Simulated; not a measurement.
Program: an electronic-structure code.

The input (input.yaml):

```yaml
crystal:
  lattice:
    - [6.161255, -3.901535, 0.0]
    - [6.161255, 3.901535, 0.0]
    - [-3.741805, 0.0, 6.329699]
  atoms:
    - { symbol: K, position: [0.24074647, 0.61711292, -0.05311965] }
    - { symbol: K, position: [0.80959756, 0.65995742, 0.0248689] }
    - { symbol: K, position: [0.61338589, 0.260021, 0.47533558] }
    - { symbol: K, position: [0.24990656, 0.06852514, 0.87468261] }
    - { symbol: Rb, position: [0.67421545, 0.76889921, 0.5330747] }
    - { symbol: Rb, position: [0.09140964, 0.22700013, 0.38043452] }
    - { symbol: C, position: [0.62959958, 0.22311596, -0.05507103] }
    - { symbol: C, position: [0.21297236, 0.66550733, 0.42971143] }
    - { symbol: O, position: [0.66145192, 0.38255153, 0.11362124] }
    - { symbol: O, position: [0.46862354, 0.25426094, 0.77571409] }
    - { symbol: O, position: [0.78204512, 0.04430229, -0.03953924] }
    - { symbol: O, position: [0.38324608, 0.67284255, 0.5959004] }
    - { symbol: O, position: [0.03013381, 0.83087968, 0.44613906] }
    - { symbol: O, position: [0.22498894, 0.51295022, 0.25279772] }
    - { symbol: F, position: [0.39277102, 0.97668026, 0.19054334] }
    - { symbol: F, position: [-0.00943378, 0.39122042, 0.74445685] }
basis:
  ecutwfc: 420.0
kpoints:
  mp_grid: { grid: [2, 2, 2] }
hamiltonian:
  xc: pbe
scf:
  occupations: { method: fermi_dirac, width: 0.05 }
  lower_state_search: "off"
  max_iter: 100
md:
  timestep: 1.5
  n_steps: 25
  ensemble: nvt_langevin
  temperature: 650.0
  initial_velocities: maxwell_boltzmann
  seed: 944643
  friction: 0.02
  dt: 0.5
```

Launched with:

```bash
$ dft run input.yaml --threads 1 --pin off --max-ram 3072MiB --backend cpu --events-out ev --progress --plain --runs-dir out
```

Q: What happens when this is run?

A: The program refused the input.

```
Error: YAML parse error: error: line 41 column 3: unknown field `dt`, expected one of timestep, n_steps, ensemble, temperature, temperature_schedule, friction, pressure, stress_2d, fix_cell, beads, quantum_up_to, nose_hoover, initial_velocities, initial_site_velocities, seed, constraints, density_extrapolation, masses
  --> <input>:41:3
   |
39 |   seed: 944643
40 |   friction: 0.02
41 |   dt: 0.5
   |   ^ unknown field `dt`, expected one of timestep, n_steps, ensemble, temperature, temperature_schedule, friction, pressure, stress_2d, fix_cell, beads, quantum_up_to, nose_hoover, initial_velocities, initial_site_velocities, seed, constraints, density_extrapolation, masses
42 | checkpoint: { write: ck, compress: false, write_wavefunctions: fals…
```

The PBE dynamics run behind this (16 atoms in its input) lasted 0.02 s of wall time on one thread of Arm Neoverse V2. The host was shared with other jobs. The program was a development build.
